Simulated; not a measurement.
# C₁₂H₁₀: a spread of methods and bases, part 2 of 2

Gaussian basis; the settings change from run to run. Earlier steps stand in the parts before.

## (7) BLYP/ANO-RCC-VTZP

This run has density fitting with cc-pVTZ-jkfit, relativity set to scalar.

Contents of in.yaml:

```yaml
crystal:
  periodic: [false, false, false]
  atoms:
    - {symbol: C, position_ang: [1.098281, -2.489909, 0.349302]}
    - {symbol: C, position_ang: [1.841653, -1.480002, -0.304571]}
    - {symbol: C, position_ang: [1.272851, -0.246115, -0.467259]}
    - {symbol: C, position_ang: [-0.024652, -0.031871, 0.021143]}
    - {symbol: C, position_ang: [-0.477095, 1.274849, -0.214933]}
    - {symbol: C, position_ang: [-1.730418, 1.623805, 0.209202]}
    - {symbol: C, position_ang: [-2.519254, 0.652915, 0.868879]}
    - {symbol: C, position_ang: [-2.074705, -0.626384, 1.099797]}
    - {symbol: C, position_ang: [-0.785121, -1.014985, 0.673091]}
    - {symbol: C, position_ang: [-0.172566, -2.278822, 0.826735]}
    - {symbol: C, position_ang: [0.604380, 2.040697, -0.931340]}
    - {symbol: C, position_ang: [1.768330, 1.026681, -1.102744]}
    - {symbol: H, position_ang: [1.552012, -3.466809, 0.476680]}
    - {symbol: H, position_ang: [2.841697, -1.698262, -0.663417]}
    - {symbol: H, position_ang: [-2.128321, 2.620498, 0.051812]}
    - {symbol: H, position_ang: [-3.512224, 0.932702, 1.203783]}
    - {symbol: H, position_ang: [-2.712176, -1.340561, 1.609864]}
    - {symbol: H, position_ang: [-0.708252, -3.081282, 1.322402]}
    - {symbol: H, position_ang: [0.916699, 2.915665, -0.354921]}
    - {symbol: H, position_ang: [0.252149, 2.414533, -1.896443]}
    - {symbol: H, position_ang: [2.683308, 1.380354, -0.620069]}
    - {symbol: H, position_ang: [2.013415, 0.872303, -2.157008]}
basis:
  gaussian: {orbitals: ANO-RCC-VTZP, fitting: {mean_field: cc-pVTZ-jkfit}}
hamiltonian: {xc: {name: BLYP}, pseudopotentials: {relativity: scalar}}
output: {forces: true}
```

Command:

```console
$ dft run in.yaml --threads 4 --pin off --events-out ev --progress --plain --max-ram 66560MiB --backend cuda --devices 0, --max-vram 37GiB
```

The log of the run:

```text
Functional definition: BLYP
  name "BLYP"
  cite "Becke, Phys. Rev. A 38, 3098 (1988) doi:10.1103/PhysRevA.38.3098"
  cite "Lee, Yang & Parr, Phys. Rev. B 37, 785 (1988) doi:10.1103/PhysRevB.37.785"
  parameter beta = 0.0042
  parameter a = 0.04918
  parameter b = 0.132
  parameter c = 0.2533
  parameter d = 0.349
  exchange = b88_x(beta = beta)
  correlation = lyp_c(a = a, b = b, c = c, d = d)
1248 factors; integrals over basis functions are off by at most 4.0e-1 eV
mean field evaluation 1: about -12586.3039 eV, gradient 1.0e2 eV
mean field evaluation 2: about -12543.8939 eV, gradient 1.6e2 eV
mean field evaluation 4: about -12609.6123 eV, gradient 2.7e1 eV
mean field evaluation 8: about -12611.5250 eV, gradient 4.0e-1 eV
mean field evaluation 16: about -12611.5248 eV, gradient 2.4e-4 eV
mean field -12611.52481081 eV, -463.4649883987 hartree, gradient 3.1e-5 eV, S^2 0.000000; 0 other end points of the search recorded, 0 dependent functions left out
the calculation of the forces begins
reference -12611.52534746 eV, -463.4650081203 hartree; 41, 41 occupied and 459, 459 virtual orbitals, 1248 factors
Total energy: -12611.52534746 eV, -463.4650081203 hartree
Relativity: scalar
Atom 0 at     1.098281    -2.489909     0.349302 Å, force     0.319786    -0.430519     0.004742 eV/Å
Atom 1 at     1.841653    -1.480002    -0.304571 Å, force     0.422902    -0.207664    -0.113806 eV/Å
Atom 2 at     1.272851    -0.246115    -0.467259 Å, force     0.101962     0.051635    -0.060485 eV/Å
Atom 3 at    -0.024652    -0.031871     0.021143 Å, force     0.073536     0.095115    -0.063006 eV/Å
Atom 4 at    -0.477095     1.274849    -0.214933 Å, force     0.027589     0.115764    -0.050467 eV/Å
Atom 5 at    -1.730418     1.623805     0.209202 Å, force    -0.274921     0.398978    -0.013057 eV/Å
Atom 6 at    -2.519254     0.652915     0.868879 Å, force    -0.461267     0.247636     0.116385 eV/Å
Atom 7 at    -2.074705    -0.626384     1.099797 Å, force    -0.200510    -0.363170     0.206689 eV/Å
Atom 8 at    -0.785121    -1.014985     0.673091 Å, force    -0.154969    -0.200290     0.132525 eV/Å
Atom 9 at    -0.172566    -2.278822     0.826735 Å, force    -0.296805    -0.279874     0.220086 eV/Å
Atom 10 at     0.604380     2.040697    -0.931340 Å, force    -0.049316     0.438109    -0.121870 eV/Å
Atom 11 at     1.768330     1.026681    -1.102744 Å, force     0.414265     0.033680    -0.191031 eV/Å
Atom 12 at     1.552012    -3.466809     0.476680 Å, force     0.065885    -0.127439     0.013716 eV/Å
Atom 13 at     2.841697    -1.698262    -0.663417 Å, force     0.133290    -0.039099    -0.044495 eV/Å
Atom 14 at    -2.128321     2.620498     0.051812 Å, force    -0.062316     0.130879    -0.016308 eV/Å
Atom 15 at    -3.512224     0.932702     1.203783 Å, force    -0.130846     0.043459     0.041940 eV/Å
Atom 16 at    -2.712176    -1.340561     1.609864 Å, force    -0.083762    -0.093492     0.066879 eV/Å
Atom 17 at    -0.708252    -3.081282     1.322402 Å, force    -0.070083    -0.105336     0.064957 eV/Å
Atom 18 at     0.916699     2.915665    -0.354921 Å, force     0.046127     0.147505     0.052088 eV/Å
Atom 19 at     0.252149     2.414533    -1.896443 Å, force    -0.034320     0.086467    -0.133643 eV/Å
Atom 20 at     2.683308     1.380354    -0.620069 Å, force     0.147074     0.059289     0.036968 eV/Å
Atom 21 at     2.013415     0.872303    -2.157008 Å, force     0.066700    -0.001632    -0.148807 eV/Å
Dipole moment:     0.106456     0.137622    -0.091264 e Å
```

It took 15 s on 1 × H100 (card shared with other runs) with 4 threads of AMD EPYC 7R13, shared host.

Largest force 0.536 eV/Å, dipole 0.94 D.

## (8) BLYP/def2-TZVP

Options: atoms shaken by 0.08 Å, D4 dispersion.

Contents of in.yaml:

```yaml
crystal:
  periodic: [false, false, false]
  atoms:
    - {symbol: C, position_ang: [1.088379, -2.308369, 0.274480]}
    - {symbol: C, position_ang: [1.774072, -1.471064, -0.315745]}
    - {symbol: C, position_ang: [1.171955, -0.394406, -0.501399]}
    - {symbol: C, position_ang: [-0.032831, -0.074960, -0.037047]}
    - {symbol: C, position_ang: [-0.430773, 1.363334, -0.246668]}
    - {symbol: C, position_ang: [-1.722947, 1.528125, 0.228395]}
    - {symbol: C, position_ang: [-2.588673, 0.656432, 0.644543]}
    - {symbol: C, position_ang: [-2.133119, -0.509887, 1.030124]}
    - {symbol: C, position_ang: [-0.784398, -0.946650, 0.699820]}
    - {symbol: C, position_ang: [-0.105137, -2.344372, 0.819622]}
    - {symbol: C, position_ang: [0.505708, 2.134922, -0.923726]}
    - {symbol: C, position_ang: [1.731589, 0.925808, -1.006847]}
    - {symbol: H, position_ang: [1.509376, -3.460372, 0.430470]}
    - {symbol: H, position_ang: [2.824253, -1.779452, -0.780643]}
    - {symbol: H, position_ang: [-2.143045, 2.685799, 0.019996]}
    - {symbol: H, position_ang: [-3.533278, 0.712371, 1.165418]}
    - {symbol: H, position_ang: [-2.759365, -1.444943, 1.483251]}
    - {symbol: H, position_ang: [-0.755688, -3.187526, 1.343566]}
    - {symbol: H, position_ang: [1.028329, 2.832124, -0.322657]}
    - {symbol: H, position_ang: [0.284481, 2.449482, -1.988548]}
    - {symbol: H, position_ang: [2.685235, 1.404818, -0.644316]}
    - {symbol: H, position_ang: [1.975510, 0.920542, -2.183166]}
basis:
  gaussian: {orbitals: def2-TZVP}
hamiltonian: {xc: {name: BLYP}, dispersion: d4}
```

The command is unchanged.

The log of the run:

```text
Functional definition: BLYP
  name "BLYP"
  cite "Becke, Phys. Rev. A 38, 3098 (1988) doi:10.1103/PhysRevA.38.3098"
  cite "Lee, Yang & Parr, Phys. Rev. B 37, 785 (1988) doi:10.1103/PhysRevB.37.785"
  parameter beta = 0.0042
  parameter a = 0.04918
  parameter b = 0.132
  parameter c = 0.2533
  parameter d = 0.349
  exchange = b88_x(beta = beta)
  correlation = lyp_c(a = a, b = b, c = c, d = d)
2600 factors; their error is unknown
mean field evaluation 1: about -12564.7045 eV, gradient 1.2e2 eV
mean field evaluation 2: about -12440.2338 eV, gradient 2.5e2 eV
mean field evaluation 4: about -12593.2172 eV, gradient 5.0e1 eV
mean field evaluation 8: about -12599.7216 eV, gradient 7.0e-1 eV
mean field evaluation 16: about -12599.6279 eV, gradient 1.7e-2 eV
mean field -12599.62791615 eV, -463.0277855839 hartree, gradient 4.1e-5 eV, S^2 0.000000; 0 other end points of the search recorded, 0 dependent functions left out
reference -12599.62843362 eV, -463.0278046006 hartree; 41, 41 occupied and 391, 391 virtual orbitals, 2600 factors
Total energy: -12601.34286797 eV, -463.0908089011 hartree
```

Wall time 8.5 s (1 × H100 (card shared with other runs) with 4 threads of AMD EPYC 7R13, shared host).

## (9) r2SCAN50/aug-pcseg-2

Options: atoms shaken by 0.15 Å.

Contents of in.yaml:

```yaml
crystal:
  periodic: [false, false, false]
  atoms:
    - {symbol: C, position_ang: [1.241326, -2.472314, 0.458237]}
    - {symbol: C, position_ang: [1.876860, -1.201741, -0.280133]}
    - {symbol: C, position_ang: [1.270938, -0.198263, -0.478827]}
    - {symbol: C, position_ang: [0.133646, 0.085554, -0.069985]}
    - {symbol: C, position_ang: [-0.726120, 1.254246, -0.139328]}
    - {symbol: C, position_ang: [-1.932904, 1.761833, 0.439164]}
    - {symbol: C, position_ang: [-2.687898, 0.694495, 0.842879]}
    - {symbol: C, position_ang: [-2.203413, -0.679525, 0.892383]}
    - {symbol: C, position_ang: [-0.533270, -0.852496, 0.731881]}
    - {symbol: C, position_ang: [-0.170805, -2.224058, 0.780187]}
    - {symbol: C, position_ang: [0.493301, 2.086515, -0.708120]}
    - {symbol: C, position_ang: [1.539861, 0.996571, -1.389900]}
    - {symbol: H, position_ang: [1.462547, -3.380713, 0.436478]}
    - {symbol: H, position_ang: [3.052368, -1.760113, -1.041034]}
    - {symbol: H, position_ang: [-2.156079, 2.623056, 0.114562]}
    - {symbol: H, position_ang: [-3.504356, 0.804664, 1.156252]}
    - {symbol: H, position_ang: [-2.659548, -1.608446, 1.691899]}
    - {symbol: H, position_ang: [-0.886765, -3.262654, 1.495650]}
    - {symbol: H, position_ang: [1.004214, 2.989025, -0.412380]}
    - {symbol: H, position_ang: [0.283963, 2.494212, -2.212611]}
    - {symbol: H, position_ang: [2.695219, 1.508057, -0.558190]}
    - {symbol: H, position_ang: [2.152117, 0.924486, -2.109483]}
basis:
  gaussian: {orbitals: aug-pcseg-2}
hamiltonian: {xc: {name: r2SCAN50}}
output: {forces: true}
```

Same command.

The log of the run:

```text
Functional definition: r2SCAN50
  name "r2SCAN50"
  cite "Bursch, Neugebauer, Ehlert & Grimme, J. Chem. Phys. 156, 134105 (2022) doi:10.1063/5.0086040"
  cite "Furness, Kaplan, Ning, Perdew & Sun, J. Phys. Chem. Lett. 11, 8208 (2020) doi:10.1021/acs.jpclett.0c02405"
  cite "Furness, Kaplan, Ning, Perdew & Sun, J. Phys. Chem. Lett. 11, 9248 (2020) doi:10.1021/acs.jpclett.0c03077"
  parent r2scan
  parameter a = 0.5
  parameter k0 = 0.174
  parameter k1 = 0.065
  parameter a1 = 4.9479
  exchange = (1 - a)*r2scan_x(k0 = k0, k1 = k1, a1 = a1) + a*exact_x
  correlation = r2scan_c
3474 factors; their error is unknown
mean field evaluation 1: about -12565.7713 eV, gradient 8.0e1 eV
mean field evaluation 2: about -12557.5208 eV, gradient 9.8e1 eV
mean field evaluation 4: about -12582.6168 eV, gradient 9.2e0 eV
mean field evaluation 8: about -12582.8441 eV, gradient 5.9e-1 eV
mean field evaluation 16: about -12582.8845 eV, gradient 1.3e-2 eV
mean field -12582.88445925 eV, -462.4124748922 hartree, gradient 7.7e-5 eV, S^2 0.000000; 0 other end points of the search recorded, 6 dependent functions left out
the calculation of the forces begins
reference -12582.88448122 eV, -462.4124756993 hartree; 41, 41 occupied and 735, 735 virtual orbitals, 3474 factors
Total energy: -12582.88448122 eV, -462.4124756993 hartree
Atom 0 at     1.241326    -2.472314     0.458237 Å, force    -6.353301    11.818993    -1.451277 eV/Å
Atom 1 at     1.876860    -1.201741    -0.280133 Å, force     8.880587   -18.526024     1.234203 eV/Å
Atom 2 at     1.270938    -0.198263    -0.478827 Å, force     2.840473    10.685684    -8.097020 eV/Å
Atom 3 at     0.133646     0.085554    -0.069985 Å, force   -14.783039    -0.755878     8.420445 eV/Å
Atom 4 at    -0.726120     1.254246    -0.139328 Å, force     5.731929     4.002530    -0.629524 eV/Å
Atom 5 at    -1.932904     1.761833     0.439164 Å, force     6.084140    -9.009785    -1.523460 eV/Å
Atom 6 at    -2.687898     0.694495     0.842879 Å, force    10.557725    -6.154342    -2.633419 eV/Å
Atom 7 at    -2.203413    -0.679525     0.892383 Å, force     3.701770     1.131897     3.565796 eV/Å
Atom 8 at    -0.533270    -0.852496     0.731881 Å, force    -7.700125    -2.919020    -1.139768 eV/Å
Atom 9 at    -0.170805    -2.224058     0.780187 Å, force     3.572388    -2.411518     2.886911 eV/Å
Atom 10 at     0.493301     2.086515    -0.708120 Å, force    -0.900204     0.073999    -8.938697 eV/Å
Atom 11 at     1.539861     0.996571    -1.389900 Å, force     0.414321     3.168636    13.097654 eV/Å
Atom 12 at     1.462547    -3.380713     0.436478 Å, force     3.243904    -7.199091    -0.214007 eV/Å
Atom 13 at     3.052368    -1.760113    -1.041034 Å, force    -3.746667     2.629842     2.648624 eV/Å
Atom 14 at    -2.156079     2.623056     0.114562 Å, force    -2.172601     6.377519    -1.382303 eV/Å
Atom 15 at    -3.504356     0.804664     1.156252 Å, force   -12.106070     1.688243     4.272666 eV/Å
Atom 16 at    -2.659548    -1.608446     1.691899 Å, force     1.079969     3.438657    -3.189206 eV/Å
Atom 17 at    -0.886765    -3.262654     1.495650 Å, force     2.368871     3.940075    -2.834762 eV/Å
Atom 18 at     1.004214     2.989025    -0.412380 Å, force    -0.615403    -0.276807     0.657748 eV/Å
Atom 19 at     0.283963     2.494212    -2.212611 Å, force    -0.425058    -0.183196     3.997441 eV/Å
Atom 20 at     2.695219     1.508057    -0.558190 Å, force    -2.680909    -1.410541    -2.281285 eV/Å
Atom 21 at     2.152117     0.924486    -2.109483 Å, force     3.007300    -0.109875    -6.466760 eV/Å
Dipole moment:    -0.028082    -0.023156     0.047215 e Å
```

It took 19 s on 1 × H100 (card shared with other runs) with 4 threads of AMD EPYC 7R13, shared host.

Largest force 20.582 eV/Å, dipole 0.29 D.

## (10) PBE-QIDH/def2-TZVPD

Contents of in.yaml:

```yaml
crystal:
  periodic: [false, false, false]
  atoms:
    - {symbol: C, position_ang: [1.098281, -2.489909, 0.349302]}
    - {symbol: C, position_ang: [1.841653, -1.480002, -0.304571]}
    - {symbol: C, position_ang: [1.272851, -0.246115, -0.467259]}
    - {symbol: C, position_ang: [-0.024652, -0.031871, 0.021143]}
    - {symbol: C, position_ang: [-0.477095, 1.274849, -0.214933]}
    - {symbol: C, position_ang: [-1.730418, 1.623805, 0.209202]}
    - {symbol: C, position_ang: [-2.519254, 0.652915, 0.868879]}
    - {symbol: C, position_ang: [-2.074705, -0.626384, 1.099797]}
    - {symbol: C, position_ang: [-0.785121, -1.014985, 0.673091]}
    - {symbol: C, position_ang: [-0.172566, -2.278822, 0.826735]}
    - {symbol: C, position_ang: [0.604380, 2.040697, -0.931340]}
    - {symbol: C, position_ang: [1.768330, 1.026681, -1.102744]}
    - {symbol: H, position_ang: [1.552012, -3.466809, 0.476680]}
    - {symbol: H, position_ang: [2.841697, -1.698262, -0.663417]}
    - {symbol: H, position_ang: [-2.128321, 2.620498, 0.051812]}
    - {symbol: H, position_ang: [-3.512224, 0.932702, 1.203783]}
    - {symbol: H, position_ang: [-2.712176, -1.340561, 1.609864]}
    - {symbol: H, position_ang: [-0.708252, -3.081282, 1.322402]}
    - {symbol: H, position_ang: [0.916699, 2.915665, -0.354921]}
    - {symbol: H, position_ang: [0.252149, 2.414533, -1.896443]}
    - {symbol: H, position_ang: [2.683308, 1.380354, -0.620069]}
    - {symbol: H, position_ang: [2.013415, 0.872303, -2.157008]}
basis:
  gaussian: {orbitals: def2-TZVPD}
hamiltonian: {xc: {name: PBE-QIDH}}
```

Same command.

The log of the run:

```text
Functional definition: PBE-QIDH
  name "PBE-QIDH"
  cite "Brémond, Sancho-García, Pérez-Jiménez & Adamo, J. Chem. Phys. 141, 031101 (2014) doi:10.1063/1.4890314"
  cite "Perdew, Burke & Ernzerhof, Phys. Rev. Lett. 77, 3865 (1996) doi:10.1103/PhysRevLett.77.3865"
  parameter a = 3^(-1/3)
  parameter c = 1/3
  exchange = (1 - a)*pbe_x + a*exact_x
  correlation = (1 - c)*pbe_c + c*(mp2_os + mp2_ss)
3554 factors; integrals over basis functions are off by at most 8.3e-4 eV
mean field evaluation 1: about -12567.2764 eV, gradient 5.5e1 eV
mean field evaluation 2: about -12567.4437 eV, gradient 5.5e1 eV
mean field evaluation 4: about -12575.0860 eV, gradient 8.6e0 eV
mean field evaluation 8: about -12575.2708 eV, gradient 2.1e-1 eV
mean field evaluation 16: about -12575.2709 eV, gradient 3.3e-4 eV
mean field -12575.27094589 eV, -462.1326834367 hartree, gradient 6.0e-6 eV, S^2 0.000000; 0 other end points of the search recorded, 0 dependent functions left out
12 core orbitals not correlated: weight in the atoms' cores, before any rotation towards them, 1.000 or more for the frozen orbitals, at most 0.000 for the correlated occupied ones
reference -12575.27096363 eV, -462.1326840887 hartree; 29, 29 occupied and 493, 493 virtual orbitals, 3554 factors
second order -57.66470290 eV of doubles, -0.00000000 eV of singles
Total energy: -12594.49253127 eV, -462.8390636704 hartree
```

Wall time 13 s (1 × H100 (card shared with other runs) with 4 threads of AMD EPYC 7R13, shared host); peak host memory 4.2 GiB.

## (11) All runs side by side

```tsv
level	charge	multiplicity	geometry	functions	energy (eV)	time
wPBEh/def2-mTZVP	0	1	relaxed	258	-12596.846	9.5 s
PBE/def2-TZVPP	0	1	shaken	512	-12593.888	6 s
RPBE/def2-TZVP	0	1	shaken	432	-12612.109	7.5 s
B97/def2-TZVPD	0	1	relaxed	534	-12607.471	3.6 s
B2GP-PLYP/aug-cc-pVTZ	0	1	relaxed	782	-12598.173	23 s
BLYP/ANO-RCC-VTZP	0	1	relaxed	500	-12611.525	15 s
BLYP/def2-TZVP	0	1	shaken	432	-12601.343	8.5 s
r2SCAN50/aug-pcseg-2	0	1	shaken	782	-12582.884	19 s
PBE-QIDH/def2-TZVPD	0	1	relaxed	534	-12594.493	13 s
```

## (12) Outcome

What follows sums up all 2 parts.

| quantity | value |
| --- | --- |
| runs | 9 |
| quickest | B97/def2-TZVPD, 3.6 s |
| slowest | B2GP-PLYP/aug-cc-pVTZ, 23 s |
| spread of total energies, same state and geometry | 17.0 eV |
| dipole, same state and geometry | 0.93 to 0.95 D |

In words: Run time spans a factor of 6, from B97/def2-TZVPD to B2GP-PLYP/aug-cc-pVTZ. The jobs differ in tasks and options as well as level. The totals spread over 17 eV; they can't be compared across methods or bases. At the PBE0-D4/def2-TZVP geometry and in the same state, runs without warnings or point charges leave forces up to 0.54 eV/Å (BLYP/ANO-RCC-VTZP), against 20.6 eV/Å where the atoms were moved. At that geometry and state the dipole changes by 3 % between the lowest and highest value.
